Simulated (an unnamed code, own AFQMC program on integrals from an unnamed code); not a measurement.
# WN2 (quintet): AFQMC on the coupled-cluster ladder at distance W1–N3 = 2.798 Å, def2-SVP

How near does AFQMC come to the top of the ladder for WN2 (quintet)?

The runs use the unnamed code, Gaussian basis, and an in-house AFQMC program on its integrals; all values are calculated; def2-SVP, frozen cores.

The runs, in order: PBE (unrestricted); r2SCAN (unrestricted); PBE0 (unrestricted); B3LYP (unrestricted); wB97M-V (unrestricted); CCSD(T) on UHF; B2PLYP (unrestricted); CCSDT(Q) on UHF; Phaseless AFQMC, CISD trial on UHF; Phaseless AFQMC, single-determinant trial on UHF.

### Step 1. The geometry

The geometry derives from a PBE0/def2-TZVP stationary point (not a proven minimum). One bond is set to the value named and the two fragments are kept rigid. No spin-orbit coupling is included. Elements past krypton take def2 core potentials.

3 atoms, charge 0, spin multiplicity 5.

Atoms are counted from 1 here; the program's logs count them from 0.

Bond lengths: W1–N2 1.660 Å.

### Step 2. PBE (unrestricted)

in.yaml reads:

```yaml
crystal:
  periodic: [false, false, false]
  atoms:
    - {symbol: W, position_ang: [0.000000, 0.158513, -0.104134]}
    - {symbol: N, position_ang: [0.000000, -1.161371, -1.111236]}
    - {symbol: N, position_ang: [0.000000, -0.919134, 2.478012]}
basis:
  gaussian: {orbitals: def2-SVP}
magnetization: {spin_polarized: true, initial_magnetization: 4}
hamiltonian: {xc: {name: PBE}}
output: {orbitals: {seedname: orbitals}}
```

Run with:

```bash
$ dft run in.yaml --threads 1 --pin off --events-out ev --progress --plain --max-ram 5632MiB --backend cpu
```

What it wrote:

```text
Functional definition: PBE
  name "PBE"
  cite "Perdew, Burke & Ernzerhof, Phys. Rev. Lett. 77, 3865 (1996) doi:10.1103/PhysRevLett.77.3865"
  parent pbe
  parameter kappa = 0.804
  parameter beta = 0.06672455060314922
  exchange = pbe_x(kappa = kappa, mu = beta*pi^2/3)
  correlation = pbe_c(beta = beta)
651 factors; their error is unknown
mean field evaluation 1: about -4777.2074 eV, gradient 6.3e1 eV
mean field evaluation 2: about -4507.2189 eV, gradient 1.9e2 eV
mean field evaluation 4: about -4687.6866 eV, gradient 8.4e1 eV
mean field evaluation 8: about -4794.0403 eV, gradient 1.9e-1 eV
mean field evaluation 16: about -4792.3543 eV, gradient 6.1e0 eV
mean field evaluation 32: about -4794.0414 eV, gradient 1.7e-1 eV
mean field evaluation 64: about -4793.2236 eV, gradient 3.3e0 eV
mean field -4794.04171003 eV, -176.1777833255 hartree, gradient 1.4e-5 eV, S^2 6.108628; 10 other end points of the search recorded, 0 dependent functions left out
reference -4794.04175324 eV, -176.1777849134 hartree; 16, 12 occupied and 44, 48 virtual orbitals, 651 factors
Total energy: -4794.04175324 eV, -176.1777849134 hartree
```

Run time: 5.5 s. Hardware: 1 thread of AMD EPYC 7R13 (Zen 3), shared host; peak memory 1.7 GiB.

From the report: ⟨S²⟩ of the determinant 6.109 (pure quintet: 6.00).

### Step 3. r2SCAN (unrestricted)

in.yaml: that of step 2 with these lines changed.

```diff
@@ -9,3 +9,2 @@
 magnetization: {spin_polarized: true, initial_magnetization: 4}
-hamiltonian: {xc: {name: PBE}}
-output: {orbitals: {seedname: orbitals}}
+hamiltonian: {xc: {name: r2SCAN}}
```

The command is unchanged.

What it wrote:

```text
Functional definition: r2SCAN
  name "r2SCAN"
  cite "Furness, Kaplan, Ning, Perdew & Sun, J. Phys. Chem. Lett. 11, 8208 (2020) doi:10.1021/acs.jpclett.0c02405"
  cite "Furness, Kaplan, Ning, Perdew & Sun, J. Phys. Chem. Lett. 11, 9248 (2020) doi:10.1021/acs.jpclett.0c03077"
  parent r2scan
  parameter k0 = 0.174
  parameter k1 = 0.065
  parameter a1 = 4.9479
  exchange = r2scan_x(k0 = k0, k1 = k1, a1 = a1)
  correlation = r2scan_c
651 factors; their error is unknown
mean field evaluation 1: about -4780.7289 eV, gradient 5.8e1 eV
mean field evaluation 2: about -4571.9279 eV, gradient 1.7e2 eV
mean field evaluation 4: about -4776.8087 eV, gradient 4.6e1 eV
mean field evaluation 8: about -4795.5143 eV, gradient 1.5e0 eV
mean field evaluation 16: about -4795.5338 eV, gradient 1.4e-2 eV
mean field evaluation 32: about -4795.5338 eV, gradient 7.3e-6 eV
mean field -4795.53382533 eV, -176.2326175513 hartree, gradient 7.3e-6 eV, S^2 6.370246; 3 other end points of the search recorded, 0 dependent functions left out
reference -4795.53384964 eV, -176.2326184447 hartree; 16, 12 occupied and 44, 48 virtual orbitals, 651 factors
Total energy: -4795.53384964 eV, -176.2326184447 hartree
```

Run time: 7 s. Hardware: 1 thread of AMD EPYC 7R13 (Zen 3), shared host; peak memory 1.7 GiB.

From the report: ⟨S²⟩ of the determinant 6.370 (pure quintet: 6.00).

### Step 4. PBE0 (unrestricted)

in.yaml: that of step 3 with these lines changed.

```diff
@@ -9,2 +9,3 @@
 magnetization: {spin_polarized: true, initial_magnetization: 4}
-hamiltonian: {xc: {name: r2SCAN}}
+hamiltonian: {xc: {name: PBE0}}
+output: {orbitals: {seedname: orbitals}}
```

Same command.

What it wrote, shortened:

```text
Functional definition: PBE0
  name "PBE0"
  cite "Adamo & Barone, J. Chem. Phys. 110, 6158 (1999) doi:10.1063/1.478522"
  cite "Perdew, Burke & Ernzerhof, Phys. Rev. Lett. 77, 3865 (1996) doi:10.1103/PhysRevLett.77.3865"
  parent pbe
[...]
599 factors; integrals over basis functions are off by at most 8.5e-4 eV
[...]
mean field -4792.12692788 eV, -176.1074163791 hartree, gradient 1.8e-5 eV, S^2 6.351990; 6 other end points of the search recorded, 0 dependent functions left out
reference -4792.12696041 eV, -176.1074175748 hartree; 16, 12 occupied and 44, 48 virtual orbitals, 599 factors
Total energy: -4792.12696041 eV, -176.1074175748 hartree
```

It took 6 s on 1 thread of AMD EPYC 7R13 (Zen 3), shared host; peak memory 1.7 GiB.

From the report: ⟨S²⟩ of the determinant 6.352 (pure quintet: 6.00).

### Step 5. B3LYP (unrestricted)

in.yaml: that of step 4 with these lines changed.

```diff
@@ -9,3 +9,2 @@
 magnetization: {spin_polarized: true, initial_magnetization: 4}
-hamiltonian: {xc: {name: PBE0}}
-output: {orbitals: {seedname: orbitals}}
+hamiltonian: {xc: {name: B3LYP}}
```

Same command.

What it wrote, shortened:

```text
Functional definition: B3LYP
  name "B3LYP"
  cite "Stephens, Devlin, Chabalowski & Frisch, J. Phys. Chem. 98, 11623 (1994) doi:10.1021/j100096a001"
  cite "Becke, Phys. Rev. A 38, 3098 (1988) doi:10.1103/PhysRevA.38.3098"
  cite "Lee, Yang & Parr, Phys. Rev. B 37, 785 (1988) doi:10.1103/PhysRevB.37.785"
  cite "Vosko, Wilk & Nusair, Can. J. Phys. 58, 1200 (1980) doi:10.1139/p80-159"
[...]
599 factors; integrals over basis functions are off by at most 8.5e-4 eV
[...]
mean field -4796.58616874 eV, -176.2712904583 hartree, gradient 1.6e-5 eV, S^2 6.276892; 5 other end points of the search recorded, 0 dependent functions left out
reference -4796.58638451 eV, -176.2712983877 hartree; 16, 12 occupied and 44, 48 virtual orbitals, 599 factors
Total energy: -4796.58638451 eV, -176.2712983877 hartree
```

Wall time 3.7 s (1 thread of AMD EPYC 7R13 (Zen 3), shared host); peak memory 1.7 GiB.

From the report: ⟨S²⟩ of the determinant 6.277 (pure quintet: 6.00).

### Step 6. wB97M-V (unrestricted)

in.yaml: that of step 5 with these lines changed.

```diff
@@ -9,2 +9,3 @@
 magnetization: {spin_polarized: true, initial_magnetization: 4}
-hamiltonian: {xc: {name: B3LYP}}
+hamiltonian: {xc: {name: wB97M-V}}
+output: {orbitals: {seedname: orbitals}}
```

Launched as before.

What it wrote, shortened:

```text
Functional definition: wB97M-V
  name "wB97M-V"
  cite "Mardirossian & Head-Gordon, J. Chem. Phys. 144, 214110 (2016) doi:10.1063/1.4952647"
  cite "Becke, J. Chem. Phys. 107, 8554 (1997) doi:10.1063/1.475007"
  cite "Vydrov & Van Voorhis, J. Chem. Phys. 133, 244103 (2010) doi:10.1063/1.3521275"
  # Of w^i u^j: cxij and so on, Table III.
[...]
  gx(w, u) = 1 - cx + cx01*u + cx10*w
  gss(w, u) = css00 + css04*u^4 + css10*w + css20*w^2 + css43*w^4*u^3
  gos(w, u) = cos00 + cos10*w + (cos20 + cos21*u)*w^2 + (cos60 + cos61*u)*w^6
[...]
      + integral(e_c_pw_mod_opposite_spin*gos(b97_w_opposite, b97_u_opposite)) + vv10(b, c)
599 factors; integrals over basis functions are off by at most 8.5e-4 eV
137 factors; integrals over basis functions are off by at most 6.1e-4 eV
[...]
mean field -4792.14633236 eV, -176.1081294807 hartree, gradient 9.9e-6 eV, S^2 6.380615; 6 other end points of the search recorded, 0 dependent functions left out
reference -4792.14638222 eV, -176.1081313130 hartree; 16, 12 occupied and 44, 48 virtual orbitals, 599 factors
Total energy: -4792.14638222 eV, -176.1081313130 hartree
```

Run time: 18 s. Hardware: 1 thread of AMD EPYC 7R13 (Zen 3), shared host; peak memory 1.7 GiB.

From the report: ⟨S²⟩ of the determinant 6.381 (pure quintet: 6.00).

### Step 7. CCSD(T) on UHF

in.yaml: that of step 6 with these lines changed.

```diff
@@ -9,3 +9,2 @@
 magnetization: {spin_polarized: true, initial_magnetization: 4}
-hamiltonian: {xc: {name: wB97M-V}}
-output: {orbitals: {seedname: orbitals}}
+correlation: {method: ccsd_t, electrons: outside_noble_gas, hamiltonian_folder: ham}
```

Run with:

```bash
$ dft run in.yaml --threads 1 --pin off --events-out ev --progress --plain --max-ram 16896MiB --backend cuda --devices 0, --max-vram 18GiB
```

What it wrote, shortened:

```text
Functional definition: HF
  name "HF"
  cite "Fock, Z. Phys. 61, 126 (1930) doi:10.1007/BF01340294"
  parent pbe
[...]
599 factors; integrals over basis functions are off by at most 8.5e-4 eV
[...]
mean field -4762.31284331 eV, -175.0117689799 hartree, gradient 2.8e-6 eV, S^2 7.212715; 34 other end points of the search recorded, 0 dependent functions left out
determinant -4762.31284331 eV, -175.0117689799 hartree, with singles and doubles -4773.60317564 eV, -175.4266810404 hartree
determinant -4762.03753507 eV, -175.0016515888 hartree, with singles and doubles -4773.10384446 eV, -175.4083309580 hartree
determinant -4761.89200120 eV, -174.9963033178 hartree, with singles and doubles -4772.97282218 eV, -175.4035159778 hartree
determinant -4761.72099479 eV, -174.9900189480 hartree, with singles and doubles -4773.01292102 eV, -175.4049895833 hartree
[...]
determinant -4762.03753507 eV, -175.0016515888 hartree, with singles and doubles -4773.32362640 eV, -175.4164077952 hartree
determinant -4761.48091096 eV, -174.9811960302 hartree, with singles and doubles -4773.49281570 eV, -175.4226253874 hartree
determinant -4761.80130382 eV, -174.9929702505 hartree, with singles and doubles -4773.06255016 eV, -175.4068134205 hartree
6 core orbitals not correlated: weight in the atoms' cores, before any rotation towards them, 0.979 or more for the frozen orbitals, at most 0.016 for the correlated occupied ones
reference -4762.31284331 eV, -175.0117689799 hartree; 10, 6 occupied and 44, 48 virtual orbitals, 599 factors
second order -10.29837377 eV of doubles, -0.00000000 eV of singles
cycle   1  -11.37679373 eV  change   -3.0e-6 eV  update   5.3e-6
cycle   2  -11.37679286 eV  change    8.7e-7 eV  update   4.5e-6
perturbative correction -0.63688008 eV, -0.0234049114 hartree
WARN: the results are in doubt because among natural orbitals the method converges to other amplitudes
Total energy: -4774.32651625 eV, -175.4532633176 hartree
In doubt: among natural orbitals the method converges to other amplitudes
```

Wall time 64 s (1 × NVIDIA H100 80GB HBM3 with 1 thread of AMD EPYC 7R13 (Zen 3), shared host); peak host memory 1.7 GiB.

From the report: ⟨S²⟩ of the determinant 7.213 (pure quintet: 6.00); correlation -12.0137 eV; T1 0.082; largest double amplitude 0.10. The determinant is far from a pure spin state, so its energy mixes those of several spin states (harmless only where they are near-degenerate, as at dissociation). Mind the lines of doubt at the end of the log.

This run also writes the integrals to the folder ham.

(Continued in part 2 of 2.)
